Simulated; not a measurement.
# W: slide and opening across a plane

Aim: map the energy of W (Fm-3m, No. 225; 6 atoms in the cell) over two coordinates, and find its wells, ridges and stiffness.

Method: DFT PBE, scalar-relativistic, plane waves, PAW.

1 further run of the same task is left out (set aside as unsound or not needed). Runs told in other sessions of the task aren't counted.

### Step 1. The system as given

Symmetry: Fm-3m, No. 225, cubic system. Conventional cell: a = 4.060 Å, b = 4.060 Å, c = 4.060 Å, α = 90.00°, β = 90.00°, γ = 90.00°. W (site symmetry m-3m) has 12 W at 2.87 Å in its first shell of neighbours.

As a file:

```cif
data_structure
_symmetry_space_group_name_H-M 'Fm-3m'
_symmetry_Int_Tables_number 225
_cell_length_a 4.0600
_cell_length_b 4.0600
_cell_length_c 4.0600
_cell_angle_alpha 90.000
_cell_angle_beta 90.000
_cell_angle_gamma 90.000
_cell_volume 66.92
loop_
_atom_site_label
_atom_site_type_symbol
_atom_site_symmetry_multiplicity
_atom_site_Wyckoff_symbol
_atom_site_fract_x
_atom_site_fract_y
_atom_site_fract_z
_atom_site_occupancy
W1 W 4 a 0.00000 0.00000 0.00000 1
```

Source of the structure: the Crystallography Open Database.

### Step 2. A first look at the start

The input, input.yaml:

```yaml
crystal:
  lattice:
    - [0.0, 2.03, 2.03]
    - [2.03, 0.0, 2.03]
    - [2.03, 2.03, 0.0]
  atoms:
    - { symbol: W, position: [0.0, 0.0, 0.0] }
basis:
  ecutwfc: 420
kpoints:
  mp_grid: { grid: [8, 8, 8] }
hamiltonian:
  xc: pbe
  pseudopotentials: { kind: paw, paw: { folder: soft_1 } }
scf:
  occupations: { method: gaussian, width: 0.1 }
output:
  forces: true
  stress: true
  eigenvalues: true
```

On the command line:

```console
> dft run input.yaml --threads 2 --pin off --max-ram 4096MiB --backend cpu --events-out ev --progress --plain --runs-dir out
```

Standard output, cut to the lines that bear on the results:

```text
[...]
SCF converged after 6 iterations
Free energy (F): -10385.449017 eV
[...]
E sigma→0 (E₀):  -10385.444759 eV
Entropy (-TS):   -0.008518 eV (-8.518 meV/atom)
Fermi energy:    20.561227 eV
[...]
--- Forces (eV/Å), atoms counted from 1 ---
  atom   1  W      0.00000000     0.00000000     0.00000000
[...]
--- Stress (GPa, compression-positive) ---
       -4.255045       0.000000       0.000000
        0.000000      -4.255045      -0.000000
        0.000000      -0.000000      -4.255045
  P = ⅓ Tr σ = -4.2550 GPa (-42.550 kbar)
--- Band table (eV; the first three rows and the last of 29) ---
  k-point 0: bands = ["-53.0462", "-16.7061", "-16.7061", "-16.7061", "11.7363", "20.0809", "20.0809", "20.0809", "23.1251", "23.1251", "33.3804"]
[...]
```

It took 0.67 s on 2 threads of Arm Neoverse N1, shared host; peak memory 0.24 GiB.

From the probe: pressure -4.3 GPa, largest force 0.00 eV/Å, gap on this mesh none (metal). The gap decides the next run's mesh: 18×18×18 points.

### Step 3. Full relaxation

input.yaml, as its differences from that of step 2:

```diff
@@ -10,3 +10,3 @@
 kpoints:
-  mp_grid: { grid: [8, 8, 8] }
+  mp_grid: { grid: [18, 18, 18] }
 hamiltonian:
@@ -20 +20,6 @@
   eigenvalues: true
+relax:
+  adjacent_minimum: "off"
+  f_tol: 0.005
+  max_steps: 80
+  cell: { stress_tol: 0.05 }
```

On the command line:

```console
> dft run input.yaml --threads 2 --pin off --max-ram 4096MiB --backend cpu --events-out ev --progress --plain --runs-dir out
```

Standard output:

```text
Warning: RAYON_NUM_THREADS=2 ignored (pool sized by the plan → 2); use --threads N
Engine: dft, aarch64-unknown-linux-gnu
Pseudopotentials: kind: paw
Pseudopotential: W, paw, valence charge 14, recommended cutoff 420 eV (normal), <dir>
Functional definition: PBE
  parameter kappa = 0.804
  parameter beta = 0.06672455060314922
  exchange = pbe_x(kappa = kappa, mu = beta*pi^2/3)
  correlation = pbe_c(beta = beta)
Crystal: 1 atoms, lattice volume = 16.731 Å³
Basis set: ecut = 420 eV, 331 PW (Γ), exchange–correlation on 40×40×40 points (8 copies of the dense FFT grid, shifted against one another)
Bands: 11, of which v1, the nominal top of the filled ones, is band 7 counted from 1 (6 counted from 0)
Symmetry: 48 space group operations
Space group: Fm-3m (ITA 225), of the structure as read, at distance tolerance 2.6e-5 Å
k-points: 195 of 5832
Non-local potential: W, projectors of the file, l = 0: 3, l = 1: 2, l = 2: 2, l = 3: 1
PAW form: soft (Blöchl's): semilocal exchange-correlation on the pseudo side does not see the compensation charge
PAW one-centre angular grid: W, 590 points (default); XC on 64 Gauss nodes
Initial density: superposition of atomic densities (chi_scale 0.1, normalization cell)
Initial wavefunctions: pseudopotential atomic-orbital guess
Functional: x = pbe(κ = 0.804, μ = 0.2195149727645171), c = pbe(β = 0.06672455060314922)
SCF iter   1: F=—  HF=-10385.634245 eV  |F-HF|=—  |Δ(HF+E_count)|=         —  Δρ=5.74e-2  dr2=5.41e-1  ethr=3.10e-3  ⟨swp⟩=5.1  Hψ=11335  notcnv=0
preconditioner: auto → none  [metal: Δε(μ)=0.012 eV  Ē_g=8.546 eV  σ=0.100 eV  W_gap=0.07  n_scr=0 (ndim 8)  ℏωp=22.2 eV  f_vac=0.000  D(μ)=1.32/eV (n_scr^D=14)]
SCF iter   2: F=—  HF=-10385.444037 eV  |F-HF|=—  |Δ(HF+E_count)|=   1.90e-1  Δρ=1.87e-2  dr2=3.10e-2  ethr=3.10e-3  ⟨swp⟩=3.0  Hψ=5427  notcnv=0  defer=15
SCF iter   3: F=—  HF=-10385.437500 eV  |F-HF|=—  |Δ(HF+E_count)|=   6.54e-3  Δρ=5.63e-3  dr2=2.02e-3  ethr=2.21e-4  ⟨swp⟩=1.7  Hψ=2489  notcnv=0  defer=15
SCF iter   4: F=—  HF=-10385.437192 eV  |F-HF|=—  |Δ(HF+E_count)|=   3.07e-4  Δρ=2.59e-4  dr2=2.85e-6  ethr=1.44e-5  ⟨swp⟩=1.0  Hψ=2130  notcnv=0  defer=15
SCF iter   5: F=—  HF=-10385.437189 eV  |F-HF|=—  |Δ(HF+E_count)|=   3.07e-6  Δρ=3.03e-5  dr2=1.25e-7  ethr=7.14e-10  ⟨swp⟩=7.0  Hψ=10915  notcnv=0
SCF iter   6: F=-10385.437189 eV  HF=-10385.437189 eV  |F-HF|=1.62e-10  |Δ(HF+E_count)|=   4.57e-8  Δρ=3.83e-6  dr2=7.04e-10  ethr=7.14e-10  ⟨swp⟩=4.0  Hψ=6267  notcnv=0
SCF 1 converged in 6 iterations: F = -10385.437189 eV  dr2 = 7.04e-10
relax step   1: F+E_penalty+E_count = -10385.43718928 eV  Δ(F+E_penalty+E_count) = +0.000e0 eV  max|allowed force component| = 0.000e0 eV/Å  Δτ_max = 0.0000 Å  P = -4.636 GPa  Ω = 16.731 Å³  (6 SCF iters, dr2 threshold 1.00e-7 eV, accepted)
Crystal: 1 atoms, lattice volume = 15.571 Å³
Basis set: ecut = 420 eV, 307 PW (Γ), exchange–correlation on 40×40×40 points (8 copies of the dense FFT grid, shifted against one another)
Initial density: handed on by an earlier stage of this run
Initial wavefunctions: those handed on with the density
iter 1 solved again at ethr=3.31e-6 eV; its pass at ethr=3.10e-3 eV (dr2=4.63e-4 eV) is discarded
SCF iter   1: F=—  HF=-10385.396288 eV  |F-HF|=—  |Δ(HF+E_count)|=         —  Δρ=2.13e-3  dr2=4.83e-4  ethr=3.31e-6  ⟨swp⟩=1.0  Hψ=15369  notcnv=0
preconditioner: auto → none  [metal: Δε(μ)=0.006 eV  Ē_g=9.002 eV  σ=0.100 eV  W_gap=0.03  n_scr=0 (ndim 8)  ℏωp=23.0 eV  f_vac=0.000  D(μ)=1.17/eV (n_scr^D=14)]
SCF iter   2: F=—  HF=-10385.396397 eV  |F-HF|=—  |Δ(HF+E_count)|=   1.09e-4  Δρ=8.96e-4  dr2=6.50e-5  ethr=3.31e-6  ⟨swp⟩=1.9  Hψ=2492  notcnv=0
SCF iter   3: F=—  HF=-10385.396463 eV  |F-HF|=—  |Δ(HF+E_count)|=   6.57e-5  Δρ=1.45e-4  dr2=1.82e-6  ethr=4.64e-7  ⟨swp⟩=1.6  Hψ=2309  notcnv=0
SCF iter   4: F=-10385.396464 eV  HF=-10385.396464 eV  |F-HF|=2.83e-9  |Δ(HF+E_count)|=   8.96e-7  Δρ=1.71e-5  dr2=2.29e-8  ethr=7.14e-10  ⟨swp⟩=2.5  Hψ=8152  notcnv=0
SCF 2 converged in 4 iterations: F = -10385.396464 eV  dr2 = 2.29e-8
relax step   2: F+E_penalty+E_count = -10385.39646388 eV  Δ(F+E_penalty+E_count) = +4.073e-2 eV  max|allowed force component| = 0.000e0 eV/Å  Δτ_max = 0.0000 Å  P = +17.305 GPa  Ω = 15.571 Å³  energy of the carried Pulay correction = +5.703e-4 eV  (4 SCF iters, dr2 threshold 1.00e-7 eV, rejected (line search))
Crystal: 1 atoms, lattice volume = 16.472 Å³
iter 1 solved again at ethr=2.97e-6 eV; its pass at ethr=3.10e-3 eV (dr2=4.16e-4 eV) is discarded
SCF iter   1: F=—  HF=-10385.441306 eV  |F-HF|=—  |Δ(HF+E_count)|=         —  Δρ=1.71e-3  dr2=3.66e-4  ethr=2.97e-6  ⟨swp⟩=1.2  Hψ=14520  notcnv=0
preconditioner: auto → none  [metal: Δε(μ)=0.003 eV  Ē_g=8.493 eV  σ=0.100 eV  W_gap=0.01  n_scr=0 (ndim 8)  ℏωp=22.4 eV  f_vac=0.000  D(μ)=1.34/eV (n_scr^D=14)]
SCF iter   2: F=—  HF=-10385.441354 eV  |F-HF|=—  |Δ(HF+E_count)|=   4.82e-5  Δρ=6.91e-4  dr2=4.38e-5  ethr=2.62e-6  ⟨swp⟩=2.0  Hψ=2555  notcnv=0
SCF iter   3: F=—  HF=-10385.441392 eV  |F-HF|=—  |Δ(HF+E_count)|=   3.76e-5  Δρ=1.24e-4  dr2=1.40e-6  ethr=3.13e-7  ⟨swp⟩=1.6  Hψ=2272  notcnv=0
SCF iter   4: F=—  HF=-10385.441395 eV  |F-HF|=—  |Δ(HF+E_count)|=   3.42e-6  Δρ=1.43e-5  dr2=1.71e-8  ethr=9.97e-9  ⟨swp⟩=2.4  Hψ=3339  notcnv=0
SCF iter   5: F=—  HF=-10385.441395 eV  |F-HF|=—  |Δ(HF+E_count)|=   4.94e-9  Δρ=8.06e-7  dr2=6.71e-11  ethr=1.22e-10  ⟨swp⟩=1.4  Hψ=2278  notcnv=0
SCF iter   6: F=-10385.441395 eV  HF=-10385.441395 eV  |F-HF|=7.28e-12  |Δ(HF+E_count)|=  7.28e-12  Δρ=1.27e-7  dr2=6.56e-13  ethr=1.00e-12  ⟨swp⟩=5.0  Hψ=7698  notcnv=0
the search or the solves at the SCF's close seem to have found levels that the self-consistency loop had missed (the run counts 1). By its estimate they hold under 1e-12 electrons; where the run keeps them, the occupations were computed again with them
SCF 3 converged in 6 iterations: F = -10385.441395 eV  dr2 = 6.56e-13
relax step   3: F+E_penalty+E_count = -10385.44139536 eV  Δ(F+E_penalty+E_count) = -4.206e-3 eV  max|allowed force component| = 0.000e0 eV/Å  Δτ_max = 0.0000 Å  P = -0.358 GPa  Ω = 16.472 Å³  energy of the carried Pulay correction = +1.240e-4 eV  (6 SCF iters, accepted)
Crystal: 1 atoms, lattice volume = 16.450 Å³
iter 1 solved again at ethr=1.46e-9 eV; its pass at ethr=3.10e-3 eV (dr2=2.04e-7 eV) is discarded
SCF iter   1: F=—  HF=-10385.441429 eV  |F-HF|=—  |Δ(HF+E_count)|=         —  Δρ=3.70e-5  dr2=1.42e-7  ethr=1.46e-9  ⟨swp⟩=2.0  Hψ=13963  notcnv=0
preconditioner: auto → none  [metal: Δε(μ)=0.008 eV  Ē_g=8.502 eV  σ=0.100 eV  W_gap=0.04  n_scr=0 (ndim 8)  ℏωp=22.4 eV  f_vac=0.000  D(μ)=1.34/eV (n_scr^D=14)]
SCF iter   2: F=-10385.441429 eV  HF=-10385.441429 eV  |F-HF|=2.03e-8  |Δ(HF+E_count)|=   9.64e-8  Δρ=1.65e-5  dr2=2.25e-8  ethr=7.14e-10  ⟨swp⟩=2.3  Hψ=6714  notcnv=0
SCF 4 converged in 2 iterations: F = -10385.441429 eV  dr2 = 2.25e-8
relax step   4: F+E_penalty+E_count = -10385.44142892 eV  Δ(F+E_penalty+E_count) = -3.356e-5 eV  max|allowed force component| = 0.000e0 eV/Å  Δτ_max = 0.0000 Å  P = +0.009 GPa  Ω = 16.450 Å³  energy of the carried Pulay correction = +1.343e-4 eV  (2 SCF iters, dr2 threshold 1.00e-7 eV, accepted)
Initial wavefunctions: pseudopotential atomic-orbital guess (no wavefunctions were taken with the density)
iter 1 solved again at ethr=1.05e-8 eV; its pass at ethr=3.10e-3 eV (dr2=1.47e-6 eV) is discarded
SCF iter   1: F=—  HF=-10385.441295 eV  |F-HF|=—  |Δ(HF+E_count)|=         —  Δρ=3.76e-5  dr2=5.42e-8  ethr=1.05e-8  ⟨swp⟩=3.1  Hψ=17536  notcnv=0
SCF iter   2: F=—  HF=-10385.441295 eV  |F-HF|=—  |Δ(HF+E_count)|=   7.80e-8  Δρ=1.78e-5  dr2=1.06e-8  ethr=3.87e-10  ⟨swp⟩=1.0  Hψ=2179  notcnv=0
SCF iter   3: F=—  HF=-10385.441295 eV  |F-HF|=—  |Δ(HF+E_count)|=   9.89e-9  Δρ=1.13e-6  dr2=1.41e-10  ethr=7.58e-11  ⟨swp⟩=2.0  Hψ=3520  notcnv=0
SCF iter   4: F=-10385.441295 eV  HF=-10385.441295 eV  |F-HF|=5.46e-12  |Δ(HF+E_count)|=  9.09e-12  Δρ=2.87e-7  dr2=3.19e-12  ethr=1.00e-12  ⟨swp⟩=5.0  Hψ=7703  notcnv=0
SCF 5 converged in 4 iterations: F = -10385.441295 eV  dr2 = 3.19e-12
relax step   5: F+E_penalty+E_count = -10385.44129537 eV  Δ(F+E_penalty+E_count) = +1.336e-4 eV  max|allowed force component| = 0.000e0 eV/Å  Δτ_max = 0.0000 Å  P = +0.007 GPa  Ω = 16.450 Å³  stress off target by 7.13e-3 GPa  SCF on the basis re-selected at this cell (its energy is not comparable with the rows above)  (4 SCF iters)
basis re-selected at this cell: Δ(F+E_penalty+E_count) = +1.336e-4 eV, ΔP = -0.002 GPa vs the last step (what re-selecting the basis moved, of the pressure what is left beyond the Pulay correction that the steps carried, after the strain that the cell walked since its last selection, with what the two solves' SCF thresholds leave and, on support functions, any second-order correction that the steps lacked; it is no measure of the basis error at this ecutwfc). This SCF's stress stands 7.13e-3 GPa from its target on what of the cell is left free (relax.cell.stress_tol is 5.00e-2 GPa) and its largest allowed force component is 0.00e0 eV/Å (relax.f_tol is 5.00e-3 eV/Å): within both
SCF converged after 4 iterations
Free energy (F): -10385.441295 eV
Harris-Foulkes:  -10385.441295 eV  (|F-HF|=5.46e-12)
Internal energy: -10385.434593 eV  (E = F + TS)
E sigma→0 (E₀):  -10385.437944 eV
Entropy (-TS):   -0.006702 eV (-6.702 meV/atom)
Fermi energy:    21.028435 eV
--- Per-component energies (eV) ---
  E_band       = -95.484722
  E_kinetic    = 420.755611
  E_local      = -568.796799  (includes V_loc(G=0)·N_el)
  E_nonlocal   = -25.302026
  E_hartree    = 235.466877
  E_xc         = -267.168606
  E_vxc        = -230.637662  (∫ρ·V_xc dr)
  E_paw        = -8577.788715  (= ΣΔE_a)
  E_vpaw       = -162.437750  (= ΣTr[D̂ρ^β])
  E_aug_tail   = 0.000156  (compensation charges beyond the density's cutoff)
  E_ewald      = -1602.601092
  E_smearing   = -0.006702  (= −TS)
  E_closure    = -0.000000  (closes the sum)
  Σ components = -10385.441295   (vs F -10385.441295, Δ=0.00e0)
--- Forces (eV/Å), atoms counted from 1 ---
  atom   1  W     -0.00000000     0.00000000    -0.00000000
  max |Σ_I F_I| component: 4.72e-32 eV/Å
--- Stress (GPa, compression-positive) ---
        0.007134      -0.000000      -0.000000
       -0.000000       0.007134      -0.000000
       -0.000000      -0.000000       0.007134
  P = ⅓ Tr σ = 0.0071 GPa (0.071 kbar)
--- Band table (eV; the first three rows and the last of 195) ---
  k-point 0: bands = ["-52.5870", "-16.2278", "-16.2278", "-16.2278", "12.0543", "20.4762", "20.4762", "20.4762", "23.5965", "23.5965", "33.8130"]
  k-point 1: bands = ["-52.5838", "-16.2647", "-16.2325", "-16.2325", "12.1902", "20.3707", "20.5404", "20.5404", "23.5375", "23.5375", "34.0848"]
  k-point 2: bands = ["-52.5747", "-16.3699", "-16.2460", "-16.2460", "12.5834", "20.0983", "20.7079", "20.7079", "23.4047", "23.4047", "34.8145"]
  k-point 194: bands = ["-52.4465", "-17.0340", "-16.9200", "-16.6571", "17.2370", "18.5276", "19.5723", "22.4496", "26.8080", "31.2107", "31.2912"]
--- Relaxed structure (4 steps of the walk, 3 accepted, 1 SCFs on fresh bases) ---
  F+E_penalty+E_count = -10385.44129537 eV   max|allowed force component| = 0.000e0 eV/Å   (the final SCF, on the basis selected at the relaxed cell)
  cell:  # Å, volume = 16.4504 Å³
    - [-1.1623817450043066e-34, 2.018592805367886, 2.018592805367886]
    - [2.018592805367886, -2.523801460043597e-34, 2.018592805367886]
    - [2.018592805367886, 2.018592805367886, 1.6878419858966642e-34]
  atoms:
    - { symbol: W, position: [0.0, 0.0, 0.0] }
```

Run time: 9.3 s. Hardware: 2 threads of Arm Neoverse N1, shared host; peak memory 0.31 GiB.

Relaxation path:

```csv
step,E - E(step 1) (eV/cell),largest force component (eV/Å),pressure (GPa),volume (Å³)
1,0.0000,0.0000,-4.64,16.73
2,0.0407,0.0000,17.30,15.57
3,-0.0042,0.0000,-0.36,16.47
4,-0.0042,0.0000,0.01,16.45
5,-0.0041,0.0000,0.01,16.45
```

Step 1 is the start. Step 5 repeats the geometry before it on a plane-wave basis chosen anew for that cell, so its energy need not be comparable with the rows above. Step 2 was tried and not accepted.

Lengths and angles in the start's conventional setting:

|  | before | after | change |
| --- | --- | --- | --- |
| a (Å) | 4.060 | 4.037 | -0.6 % |
| b (Å) | 4.060 | 4.037 | -0.6 % |
| c (Å) | 4.060 | 4.037 | -0.6 % |
| volume (Å³/atom) | 16.73 | 16.45 | -1.7 % |
| shortest distance (Å) | 2.871 | 2.855 | -0.6 % |
| space group (0.01 Å) | Fm-3m | Fm-3m | same |

The run keeps the 48 symmetry operations of the start, so it could not have lowered the symmetry.

### Step 4. The zero of the map: the relaxed cell repeated 6 times

The input, input.yaml:

```yaml
crystal:
  lattice:
    - [2.0185928054, -2.0185928054, 0.0]
    - [2.0185928054, 0.0, -2.0185928054]
    - [8.0743712215, 8.0743712215, 8.0743712215]
  atoms:
    - { symbol: W, position: [0.6666666667, 0.6666666667, 0.1666666667] }
    - { symbol: W, position: [0.0, 0.0, 0.0] }
    - { symbol: W, position: [0.3333333333, 0.3333333333, 0.3333333333] }
    - { symbol: W, position: [0.6666666667, 0.6666666667, 0.6666666667] }
    - { symbol: W, position: [0.0, 0.0, 0.5] }
    - { symbol: W, position: [0.3333333333, 0.3333333333, 0.8333333333] }
basis:
  ecutwfc: 420
kpoints:
  mp_grid: { grid: [17, 17, 3] }
hamiltonian:
  xc: pbe
  pseudopotentials: { kind: paw, paw: { folder: soft_1 } }
scf:
  occupations: { method: gaussian, width: 0.15 }
output:
  forces: true
  stress: true
  eigenvalues: true
```

On the command line:

```console
> dft run input.yaml --threads 2 --pin off --max-ram 4096MiB --backend cpu --events-out ev --progress --plain --runs-dir out
```

Standard output, cut to the lines that bear on the results:

```text
Warning: RAYON_NUM_THREADS=2 ignored (pool sized by the plan → 2); use --threads N
[...]
[... 3 set-up lines as earlier in the session ...]
[...]
Crystal: 6 atoms, lattice volume = 98.702 Å³
Basis set: ecut = 420 eV, 1931 PW (Γ), exchange–correlation on 40×40×192 points (8 copies of the dense FFT grid, shifted against one another)
[...]
  atom   3  W      0.00000000     0.00000000     0.00000000
  atom   4  W      0.00000000    -0.00000000    -0.00000000
  atom   5  W      0.00000000    -0.00000000     0.00000000
  atom   6  W     -0.00000000    -0.00000000     0.00000000
[...]
--- Stress (GPa, compression-positive) ---
        0.058918       0.019849       0.019849
        0.019849       0.058918       0.019849
        0.019849       0.019849       0.058918
  P = ⅓ Tr σ = 0.0589 GPa (0.589 kbar)
--- Band table (eV; the first three rows and the last of 90) ---
[...]
```

Run time: 19 s. Hardware: 2 threads of Arm Neoverse N1, shared host; peak memory 0.56 GiB.

### Step 5. Setting up the map

Rigid slide and opening across a plane, one cut a cell; the plane is (1 1 1) of the conventional cell.

The axes are (1) slide along a1 + 0 a2 (2.855 Å): 6 values from 0.000 to 0.833, periodic; (2) opening across the cut: 5 values from −0.25 to 2.20 Å.

Nothing else is relaxed (rigid halves). Energies count from the perfect crystal. Points are written as (first, second).

Below, 8 of the grid's runs; all are launched alike.

### Step 6. The run at (0.000, 2.20 Å)

The input, input.yaml:

```yaml
crystal:
  lattice:
    - [2.0185928054, -2.0185928054, 0.0]
    - [2.0185928054, 0.0, -2.0185928054]
    - [9.3445418137, 9.3445418137, 9.3445418137]
  atoms:
    - { symbol: W, position: [0.6666666667, 0.6666666667, 0.0719917262] }
    - { symbol: W, position: [0.0, 0.0, 0.7920530003] }
    - { symbol: W, position: [0.3333333333, 0.3333333333, 0.216003981] }
    - { symbol: W, position: [0.6666666667, 0.6666666667, 0.5040284907] }
    - { symbol: W, position: [0.0, 0.0, 0.3600162358] }
    - { symbol: W, position: [0.3333333333, 0.3333333333, 0.6480407455] }
basis:
  ecutwfc: 420
kpoints:
  mp_grid: { grid: [17, 17, 3] }
hamiltonian:
  xc: pbe
  pseudopotentials: { kind: paw, paw: { folder: soft_1 } }
scf:
  occupations: { method: gaussian, width: 0.15 }
output:
  forces: true
  stress: true
  eigenvalues: true
```

On the command line:

```console
> dft run input.yaml --threads 2 --pin off --max-ram 4096MiB --backend cpu --events-out ev --progress --plain --runs-dir out
```

Standard output, cut to the lines that bear on the results:

```text
Warning: RAYON_NUM_THREADS=2 ignored (pool sized by the plan → 2); use --threads N
[...]
[... 3 set-up lines as earlier in the session ...]
[...]
Crystal: 6 atoms, lattice volume = 114.229 Å³
Basis set: ecut = 420 eV, 2239 PW (Γ), exchange–correlation on 40×40×240 points (8 copies of the dense FFT grid, shifted against one another)
[...]
  atom   3  W      0.05455616     0.05455616     0.05455616
  atom   4  W     -0.12175014    -0.12175014    -0.12175014
  atom   5  W      0.12175014     0.12175014     0.12175014
  atom   6  W     -0.05455616    -0.05455616    -0.05455616
[...]
--- Stress (GPa, compression-positive) ---
       -6.429633       2.875764       2.875764
        2.875764      -6.429633       2.875764
        2.875764       2.875764      -6.429633
  P = ⅓ Tr σ = -6.4296 GPa (-64.296 kbar)
--- Band table (eV; the first three rows and the last of 90) ---
[...]
```

Wall time 32 s (2 threads of Arm Neoverse N1, shared host); peak memory 0.61 GiB.

Energy on the map's scale: 4.81 J/m².

### Step 7. Changed: xc revpbe, ecutwfc left out

input.yaml, as its differences from that of step 6:

```diff
@@ -12,4 +12,2 @@
     - { symbol: W, position: [0.3333333333, 0.3333333333, 0.6480407455] }
-basis:
-  ecutwfc: 420
 kpoints:
@@ -17,3 +15,3 @@
 hamiltonian:
-  xc: pbe
+  xc: revpbe
   pseudopotentials: { kind: paw, paw: { folder: soft_1 } }
@@ -23,3 +21,3 @@
   forces: true
+  eigenvalues: true
   stress: true
-  eigenvalues: true
```

On the command line:

```console
> dft run input.yaml --threads 2 --pin off --max-ram 4096MiB --backend cpu --events-out ev --progress --plain --runs-dir out
```

Standard output, cut to the lines that bear on the results:

```text
Warning: RAYON_NUM_THREADS=2 ignored (pool sized by the plan → 2); use --threads N
[...]
[... 2 set-up lines as earlier in the session ...]
Functional definition: revPBE
[...]
Crystal: 6 atoms, lattice volume = 114.229 Å³
Basis set: ecut = 420 eV, 2239 PW (Γ), exchange–correlation on 40×40×240 points (8 copies of the dense FFT grid, shifted against one another)
[...]
  atom   3  W      0.05408794     0.05408794     0.05408794
  atom   4  W     -0.12253504    -0.12253504    -0.12253504
  atom   5  W      0.12253504     0.12253504     0.12253504
  atom   6  W     -0.05408794    -0.05408794    -0.05408794
[...]
--- Stress (GPa, compression-positive) ---
       -4.285946       2.802609       2.802609
        2.802609      -4.285946       2.802609
        2.802609       2.802609      -4.285946
  P = ⅓ Tr σ = -4.2859 GPa (-42.859 kbar)
--- Band table (eV; the first three rows and the last of 90) ---
[...]
```

Run time: 33 s. Hardware: 2 threads of Arm Neoverse N1, shared host; peak memory 0.6 GiB.

```
    run     ending   energy change  pressure (GPa)  gap (eV)  force (eV/Å)  cycles  time
 step 6  converged               -            -6.4      0.00          0.51       9  32 s
variant  converged  not comparable            -4.3      0.00          0.60       9  33 s
```

After a change of functional the difference of the totals has no physical meaning; the pressure goes from -6.4 to -4.3 GPa and the largest force goes from 0.51 to 0.60 eV/Å. At this fixed cell a higher pressure means that this functional prefers a larger volume than the reference.

(Continued in part 2 of 2.)
